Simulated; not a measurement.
# Zr5Bi3: one candidate structure

Aim: relax Zr5Bi3 from this start, structure listed in a database for this formula (P6_3/mcm, No. 193), and see where it ends.

Computed with an electronic-structure code (DFT PBE, scalar-relativistic, plane waves, PAW, unless a step's input says otherwise).

## 1. The starting structure

The structure is hexagonal, space group P6_3/mcm (No. 193). Conventional cell: a = 8.732 Å, b = 8.732 Å, c = 5.896 Å, α = 90.00°, β = 90.00°, γ = 120.00°. Zr (site symmetry 32) has 2 Zr at 2.95 Å and 6 Bi at 3.09 Å as nearest neighbours. Zr (site symmetry m2m) has 5 Bi at 2.97 to 3.16 Å as nearest neighbours. Around Bi (site symmetry m2m) lie 9 Zr at 2.97 to 3.16 Å.

Structure file:

```xyz
16
Lattice="8.7323 0.0000 0.0000 -4.3661 7.5624 0.0000 0.0000 0.0000 5.8964" Properties=species:S:1:pos:R:3 pbc="T T T"
Zr    0.0000    5.0416    2.9482
Zr    4.3661    2.5208    2.9482
Zr    4.3661    2.5208    0.0000
Zr    0.0000    5.0416    0.0000
Zr    2.2238    0.0000    4.4223
Zr    6.5084    0.0000    1.4741
Zr   -1.1119    1.9259    4.4223
Zr   -3.2542    5.6365    1.4741
Zr    3.2542    5.6365    4.4223
Zr    1.1119    1.9259    1.4741
Bi    5.3651    0.0000    4.4223
Bi    3.3672    0.0000    1.4741
Bi   -2.6825    4.6463    4.4223
Bi   -1.6836    2.9161    1.4741
Bi    1.6836    2.9161    4.4223
Bi    2.6825    4.6463    1.4741
```

## 2. A first look at the start

Input file input.yaml:

```yaml
crystal:
  lattice:
    - [8.7322735164, 0.0, 0.0]
    - [-4.3661367582, 7.562370698, 0.0]
    - [0.0, 0.0, 5.896375]
  atoms:
    - { symbol: Zr, position: [0.33333333, 0.66666667, 0.5] }
    - { symbol: Zr, position: [0.66666667, 0.33333333, 0.5] }
    - { symbol: Zr, position: [0.66666667, 0.33333333, 0.0] }
    - { symbol: Zr, position: [0.33333333, 0.66666667, 0.0] }
    - { symbol: Zr, position: [0.254668, 0.0, 0.75] }
    - { symbol: Zr, position: [0.745332, 0.0, 0.25] }
    - { symbol: Zr, position: [0.0, 0.254668, 0.75] }
    - { symbol: Zr, position: [0.0, 0.745332, 0.25] }
    - { symbol: Zr, position: [0.745332, 0.745332, 0.75] }
    - { symbol: Zr, position: [0.254668, 0.254668, 0.25] }
    - { symbol: Bi, position: [0.614394, 0.0, 0.75] }
    - { symbol: Bi, position: [0.385606, 0.0, 0.25] }
    - { symbol: Bi, position: [0.0, 0.614394, 0.75] }
    - { symbol: Bi, position: [0.0, 0.385606, 0.25] }
    - { symbol: Bi, position: [0.385606, 0.385606, 0.75] }
    - { symbol: Bi, position: [0.614394, 0.614394, 0.25] }
basis:
  ecutwfc: 420
kpoints:
  mp_grid: { grid: [3, 3, 4] }
hamiltonian:
  xc: pbe
scf:
  occupations: { method: gaussian, width: 0.1 }
  lower_state_search: "off"
output:
  forces: true
  stress: true
  eigenvalues: true
```

Run with:

```console
$ dft run input.yaml --threads 1 --pin off --max-ram 2560MiB --backend cpu --events-out ev --progress --plain --runs-dir out
```

The program printed (excerpt; [...] marks lines left out):

```text
[...]
SCF converged after 8 iterations
Free energy (F): -116222.822312 eV
[...]
E sigma→0 (E₀):  -116222.768116 eV
Entropy (-TS):   -0.108393 eV (-6.775 meV/atom)
Fermi energy:    14.567717 eV
[...]
--- Forces (eV/Å), atoms counted from 1 ---
  atom   1  Zr    -0.00000000    -0.00000000    -0.00000000
  atom   2  Zr     0.00000000     0.00000000     0.00000000
  atom   3  Zr     0.00000000     0.00000000    -0.00000000
  atom   4  Zr    -0.00000000    -0.00000000     0.00000000
  atom   5  Zr    -0.00708841     0.00000000     0.00000000
  atom   6  Zr     0.00708841    -0.00000000     0.00000000
  atom   7  Zr     0.00354420    -0.00613874     0.00000000
  atom   8  Zr    -0.00354420     0.00613874     0.00000000
[...]
--- Stress (GPa, compression-positive) ---
       -0.998684      -0.000000       0.000000
       -0.000000      -0.998684       0.000000
        0.000000       0.000000      -1.008504
  P = ⅓ Tr σ = -1.0020 GPa (-10.020 kbar)
--- Band table (eV; the first three rows and the last of 9) ---
[...]
```

Run time: 14 s. Hardware: 1 thread of Intel Xeon 6975P-C (Granite Rapids), shared host; peak memory 0.89 GiB.

Read-out: pressure -1.0 GPa, largest force 0.01 eV/Å, gap on this mesh none (metal). The gap decides the next run's mesh: 6×6×6 points.

## 3. Full relaxation

Changes to input.yaml since step 2:

```diff
@@ -25,3 +25,3 @@
 kpoints:
-  mp_grid: { grid: [3, 3, 4] }
+  mp_grid: { grid: [6, 6, 6] }
 hamiltonian:
@@ -30,3 +30,2 @@
   occupations: { method: gaussian, width: 0.1 }
-  lower_state_search: "off"
 output:
@@ -35 +34,6 @@
   eigenvalues: true
+relax:
+  adjacent_minimum: "off"
+  f_tol: 0.01
+  max_steps: 80
+  cell: { stress_tol: 0.05 }
```

Run with:

```console
$ dft run input.yaml --threads 1 --pin off --max-ram 2560MiB --backend cpu --events-out ev --progress --plain --runs-dir out
```

The program printed:

```text
Warning: RAYON_NUM_THREADS=1 ignored (pool sized by the plan → 1); use --threads N
Engine: dft, x86_64-unknown-linux-gnu
Pseudopotentials: kind: paw
Pseudopotential: Zr, paw, valence charge 12, recommended cutoff 420 eV (normal), Zr.paw
Pseudopotential: Bi, paw, valence charge 15, recommended cutoff 420 eV (normal), Bi.paw
Functional definition: PBE
  parameter kappa = 0.804
  parameter beta = 0.06672455060314922
  exchange = pbe_x(kappa = kappa, mu = beta*pi^2/3)
  correlation = pbe_c(beta = beta)
Crystal: 16 atoms, lattice volume = 389.377 Å³
Basis set: ecut = 420 eV, 7669 PW (Γ), exchange–correlation on 120×120×80 points (8 copies of the dense FFT grid, shifted against one another)
Bands: 126, of which v1, the nominal top of the filled ones, is band 105 counted from 1 (104 counted from 0)
Symmetry: 24 space group operations
Space group: P63/mcm (ITA 193), of the structure as read, at distance tolerance 7.3e-5 Å
k-points: 28 of 216
Non-local potential: Zr, projectors of the file, l = 0: 3, l = 1: 2, l = 2: 2, l = 3: 2
Non-local potential: Bi, projectors of the file, l = 0: 2, l = 1: 2, l = 2: 2, l = 3: 2
PAW form: soft (Blöchl's): semilocal exchange-correlation on the pseudo side does not see the compensation charge
PAW one-centre angular grid: Zr, 590 points (default); XC on 64 Gauss nodes
PAW one-centre angular grid: Bi, 590 points (default); XC on 64 Gauss nodes
Initial density: superposition of atomic densities (neutral atoms: chi_scale 0, normalization atom), corrected by the library's trained network
Initial wavefunctions: pseudopotential atomic-orbital guess
Functional: x = pbe(κ = 0.804, μ = 0.2195149727645171), c = pbe(β = 0.06672455060314922)
SCF iter   1: F=—  HF=-116222.813880 eV  |F-HF|=—  |Δ(HF+E_count)|=         —  Δρ=4.77e-3  dr2=1.67e-1  ethr=1.77e-3  ⟨swp⟩=6.1  Hψ=14161  notcnv=0
preconditioner: auto → Kerker (q_TF=auto, 2.461 Å⁻¹)  [metal: Δε(μ)=0.012 eV  Ē_g=5.379 eV  σ=0.100 eV  W_gap=0.07  n_scr=106 (ndim 8)  ℏωp=15.7 eV  f_vac=0.000  D(μ)=21.87/eV (n_scr^D=226)]
SCF iter   2: F=—  HF=-116222.795541 eV  |F-HF|=—  |Δ(HF+E_count)|=   1.83e-2  Δρ=2.63e-3  dr2=5.60e-2  ethr=7.97e-5  ⟨swp⟩=1.1  Hψ=4065  notcnv=0
SCF iter   3: F=—  HF=-116222.787000 eV  |F-HF|=—  |Δ(HF+E_count)|=   8.54e-3  Δρ=5.36e-4  dr2=2.61e-3  ethr=2.67e-5  ⟨swp⟩=2.0  Hψ=3806  notcnv=0
SCF iter   4: F=—  HF=-116222.786462 eV  |F-HF|=—  |Δ(HF+E_count)|=   5.37e-4  Δρ=1.69e-4  dr2=4.35e-4  ethr=1.24e-6  ⟨swp⟩=2.0  Hψ=3982  notcnv=0
SCF iter   5: F=—  HF=-116222.786397 eV  |F-HF|=—  |Δ(HF+E_count)|=   6.52e-5  Δρ=6.51e-5  dr2=4.16e-5  ethr=2.07e-7  ⟨swp⟩=2.0  Hψ=3931  notcnv=0
SCF iter   6: F=—  HF=-116222.786687 eV  |F-HF|=—  |Δ(HF+E_count)|=   2.90e-4  Δρ=1.71e-5  dr2=2.11e-6  ethr=1.98e-8  ⟨swp⟩=2.0  Hψ=6290  notcnv=0
SCF iter   7: F=—  HF=-116222.786686 eV  |F-HF|=—  |Δ(HF+E_count)|=   4.85e-7  Δρ=5.21e-6  dr2=2.07e-7  ethr=1.00e-9  ⟨swp⟩=2.0  Hψ=5652  notcnv=0
SCF iter   8: F=-116222.786686 eV  HF=-116222.786686 eV  |F-HF|=5.68e-10  |Δ(HF+E_count)|=   2.62e-8  Δρ=1.47e-6  dr2=1.02e-8  ethr=4.76e-11  ⟨swp⟩=11.1  Hψ=13652  notcnv=0
SCF 1 converged in 8 iterations: F = -116222.786686 eV  dr2 = 1.02e-8
relax step   1: F+E_penalty+E_count = -116222.78668634 eV  Δ(F+E_penalty+E_count) = +0.000e0 eV  max|allowed force component| = 9.654e-3 eV/Å  Δτ_max = 0.0000 Å  P = -0.922 GPa  Ω = 389.377 Å³  (8 SCF iters, dr2 threshold 1.00e-7 eV, accepted)
[... 13 lines left out ...]
relax step   2: F+E_penalty+E_count = -116222.76597828 eV  Δ(F+E_penalty+E_count) = +2.071e-2 eV  max|allowed force component| = 2.146e-2 eV/Å  Δτ_max = 0.0264 Å  P = +1.764 GPa  Ω = 378.560 Å³  energy of the carried Pulay correction = +1.957e-3 eV  (6 SCF iters, dr2 threshold 1.60e-6 eV, rejected (line search))
[... 14 lines left out ...]
relax step   3: F+E_penalty+E_count = -116222.80001730 eV  Δ(F+E_penalty+E_count) = -1.333e-2 eV  max|allowed force component| = 1.112e-2 eV/Å  Δτ_max = 0.0125 Å  P = -0.004 GPa  Ω = 385.401 Å³  energy of the carried Pulay correction = +7.129e-4 eV  (9 SCF iters, accepted)
[... 10 lines left out ...]
relax step   4: F+E_penalty+E_count = -116222.80026845 eV  Δ(F+E_penalty+E_count) = -2.512e-4 eV  max|allowed force component| = 2.707e-3 eV/Å  Δτ_max = 0.0051 Å  P = -0.020 GPa  Ω = 385.336 Å³  energy of the carried Pulay correction = +7.249e-4 eV  (6 SCF iters, dr2 threshold 7.73e-9 eV, accepted)
[... 17 lines left out ...]
relax step   5: F+E_penalty+E_count = -116222.79952305 eV  Δ(F+E_penalty+E_count) = +7.454e-4 eV  max|allowed force component| = 2.704e-3 eV/Å  Δτ_max = 0.0000 Å  P = -0.019 GPa  Ω = 385.336 Å³  stress off target by 4.39e-2 GPa  SCF on the basis re-selected at this cell (its energy is not comparable with the rows above)  (9 SCF iters)
basis re-selected at this cell: Δ(F+E_penalty+E_count) = +7.454e-4 eV, ΔP = +0.000 GPa vs the last step (what re-selecting the basis moved, of the pressure what is left beyond the Pulay correction that the steps carried, after the strain that the cell walked since its last selection, with what the two solves' SCF thresholds leave and, on support functions, any second-order correction that the steps lacked; it is no measure of the basis error at this ecutwfc). This SCF's stress stands 4.39e-2 GPa from its target on what of the cell is left free (relax.cell.stress_tol is 5.00e-2 GPa) and its largest allowed force component is 2.70e-3 eV/Å (relax.f_tol is 1.00e-2 eV/Å): within both
SCF converged after 9 iterations
Free energy (F): -116222.799523 eV
Harris-Foulkes:  -116222.799523 eV  (|F-HF|=1.46e-11)
Internal energy: -116222.687044 eV  (E = F + TS)
E sigma→0 (E₀):  -116222.743284 eV
Entropy (-TS):   -0.112479 eV (-7.030 meV/atom)
Fermi energy:    14.736982 eV
--- Per-component energies (eV) ---
  E_band       = -1201.254784
  E_kinetic    = 5159.964522
  E_local      = -14732.041826  (includes V_loc(G=0)·N_el)
  E_nonlocal   = 4161.167497
  E_hartree    = 4759.802490
  E_xc         = -2521.828370
  E_vxc        = -2775.010720  (∫ρ·V_xc dr)
  E_paw        = -93533.329501  (= ΣΔE_a)
  E_vpaw       = -2534.936828  (= ΣTr[D̂ρ^β])
  E_aug_tail   = -0.002408  (compensation charges beyond the density's cutoff)
  E_ewald      = -19516.419449
  E_smearing   = -0.112479  (= −TS)
  E_closure    = -0.000000  (closes the sum)
  Σ components = -116222.799523   (vs F -116222.799523, Δ=0.00e0)
--- Forces (eV/Å), atoms counted from 1 ---
  atom   1  Zr    -0.00000000     0.00000000     0.00000000
  atom   2  Zr     0.00000000    -0.00000000     0.00000000
  atom   3  Zr    -0.00000000     0.00000000    -0.00000000
  atom   4  Zr     0.00000000     0.00000000     0.00000000
  atom   5  Zr    -0.00134917    -0.00000000     0.00000000
  atom   6  Zr     0.00134917     0.00000000     0.00000000
  atom   7  Zr     0.00067459    -0.00116842     0.00000000
  atom   8  Zr    -0.00067459     0.00116842     0.00000000
  atom   9  Zr     0.00067459     0.00116842     0.00000000
  atom  10  Zr    -0.00067459    -0.00116842     0.00000000
  atom  11  Bi    -0.00270388    -0.00000000     0.00000000
  atom  12  Bi     0.00270388    -0.00000000     0.00000000
  atom  13  Bi     0.00135194    -0.00234163     0.00000000
  atom  14  Bi    -0.00135194     0.00234163     0.00000000
  atom  15  Bi     0.00135194     0.00234163     0.00000000
  atom  16  Bi    -0.00135194    -0.00234163     0.00000000
  max |Σ_I F_I| component: 2.60e-18 eV/Å
--- Stress (GPa, compression-positive) ---
       -0.006838      -0.000000       0.000000
       -0.000000      -0.006838       0.000000
        0.000000       0.000000      -0.043902
  P = ⅓ Tr σ = -0.0192 GPa (-0.192 kbar)
--- Band table (eV; the first three rows and the last of 28) ---
  k-point 0: bands = ["-34.7686", "-34.7603", "-34.7603", "-34.7521", "-34.7521", "-34.7516", "-34.2655", "-34.2654", "-34.1395", "-34.1395", "-12.8758", "-12.8758", "-12.8678", "-12.8570", "-12.8511", "-12.8434", "-12.8432", "-12.8432", "-12.8391", "-12.8234", "-12.8234", "-12.7842", "-12.7842", "-12.7776", "-12.7776", "-12.7451", "-12.7385", "-12.7385", "-12.7260", "-12.6973", "-12.4116", "-12.4116", "-12.4111", "-12.4111", "-12.2904", "-12.2904", "-12.2835", "-12.2835", "-11.7067", "-11.7011", "-8.3119", "-8.3116", "-8.3095", "-8.3087", "-8.3087", "-8.3036", "-8.3036", "-8.3004", "-8.2899", "-8.2899", "-8.2858", "-8.2858", "-8.2837", "-8.2837", "-8.2762", "-8.2700", "-8.2700", "-8.2687", "-8.2687", "-8.2672", "-8.2546", "-8.2536", "-8.2526", "-8.2526", "-8.2517", "-8.2517", "-8.2403", "-8.2222", "-8.2214", "-8.2214", "2.0186", "2.8536", "2.8536", "3.6156", "3.6156", "3.7900", "9.1336", "9.6476", "10.2212", "10.2212", "10.3710", "10.5680", "10.5680", "10.6862", "10.6862", "11.1421", "11.1421", "12.1056", "12.1056", "12.2824", "12.3008", "12.3008", "12.7152", "12.9149", "12.9812", "13.0634", "13.0645", "13.0645", "13.4796", "13.6568", "13.6829", "13.6829", "14.1945", "14.6160", "14.6160", "14.6684", "14.6799", "14.6799", "14.9231", "14.9231", "15.6719", "16.1192", "16.1192", "16.2198", "16.2198", "16.3596", "16.3596", "16.5155", "16.5851", "16.6344", "16.6344", "16.7006", "16.7762", "16.7762", "16.9486", "17.1207"]
[... 3 lines left out ...]
--- Relaxed structure (4 steps of the walk, 3 accepted, 1 SCFs on fresh bases) ---
  F+E_penalty+E_count = -116222.79952305 eV   max|allowed force component| = 2.704e-3 eV/Å   (the final SCF, on the basis selected at the relaxed cell)
  cell:  # Å, volume = 385.3360 Å³
    - [8.701292384733463, -1.1995263460311715e-36, 0.0]
    - [-4.350646192366732, 7.535540250935257, 0.0]
    - [0.0, 0.0, 5.876807357184152]
  atoms:
    - { symbol: Zr, position: [0.33333333333333326, 0.6666666666666665, 0.4999999999999999] }
    - { symbol: Zr, position: [0.6666666666666666, 0.33333333333333326, 0.4999999999999999] }
    - { symbol: Zr, position: [0.6666666666666666, 0.33333333333333326, -3.9340140096629656e-36] }
    - { symbol: Zr, position: [0.33333333333333326, 0.6666666666666665, 2.8707669800243267e-36] }
    - { symbol: Zr, position: [0.25265128823829563, 7.885241529152643e-20, 0.7499999999999999] }
    - { symbol: Zr, position: [0.7473487117617043, 7.885241529152643e-20, 0.24999999999999994] }
    - { symbol: Zr, position: [0.0, 0.25265128823829563, 0.7499999999999999] }
    - { symbol: Zr, position: [-5.551115123125783e-17, 0.7473487117617041, 0.24999999999999994] }
    - { symbol: Zr, position: [0.7473487117617041, 0.7473487117617041, 0.7499999999999999] }
    - { symbol: Zr, position: [0.25265128823829563, 0.25265128823829563, 0.24999999999999994] }
    - { symbol: Bi, position: [0.6134836073983987, 7.885241529152643e-20, 0.7499999999999999] }
    - { symbol: Bi, position: [0.3865163926016014, 7.885241529152643e-20, 0.24999999999999994] }
    - { symbol: Bi, position: [-5.551115123125783e-17, 0.6134836073983986, 0.7499999999999999] }
    - { symbol: Bi, position: [-8.326672684688674e-17, 0.38651639260160126, 0.24999999999999994] }
    - { symbol: Bi, position: [0.3865163926016013, 0.38651639260160126, 0.7499999999999999] }
    - { symbol: Bi, position: [0.6134836073983987, 0.6134836073983986, 0.24999999999999994] }
```

Wall time 4.3 min (1 thread of Intel Xeon 6975P-C (Granite Rapids), shared host); peak memory 1.3 GiB.

The steps of the relaxation:

```csv
step,E - E(step 1) (eV/cell),largest force component (eV/Å),pressure (GPa),volume (Å³)
1,0.0000,0.0097,-0.92,389.38
2,0.0207,0.0215,1.76,378.56
3,-0.0133,0.0111,0.00,385.40
4,-0.0136,0.0027,-0.02,385.34
5,-0.0128,0.0027,-0.02,385.34
```

Step 1 is the start. Step 5 repeats the geometry before it on a plane-wave basis chosen anew for that cell, so its energy need not be comparable with the rows above. Step 2 was tried and not accepted.

|  | before | after | change |
| --- | --- | --- | --- |
| a (Å) | 8.732 | 8.701 | -0.4 % |
| b (Å) | 8.732 | 8.701 | -0.4 % |
| c (Å) | 5.896 | 5.877 | -0.3 % |
| volume (Å³/atom) | 24.34 | 24.08 | -1.0 % |
| shortest distance (Å) | 2.948 | 2.938 | -0.3 % |
| space group (0.01 Å) | P6_3/mcm | P6_3/mcm | same |

The run keeps the 24 symmetry operations of the start, so it could not have lowered the symmetry.

## 4. Results

Formation energies count from the elements, computed with the same settings in runs not shown here.

| quantity | value |
| --- | --- |
| cell | a = 8.701 Å, b = 8.701 Å, c = 5.877 Å, α = 90.00°, β = 90.00°, γ = 120.00° |
| space group | P6_3/mcm (No. 193) |
| volume | 24.08 Å³/atom |
| gap on the mesh | none (metal) |
| formation energy from the elements | -0.318 eV/atom |

The space group stayed P6_3/mcm, and from the first guess the volume went from 24.34 to 24.08 Å³/atom. With -0.32 eV/atom it lies under the elements, which doesn't yet make it stable against other compounds of them. Spin-orbit coupling is left out for Bi.
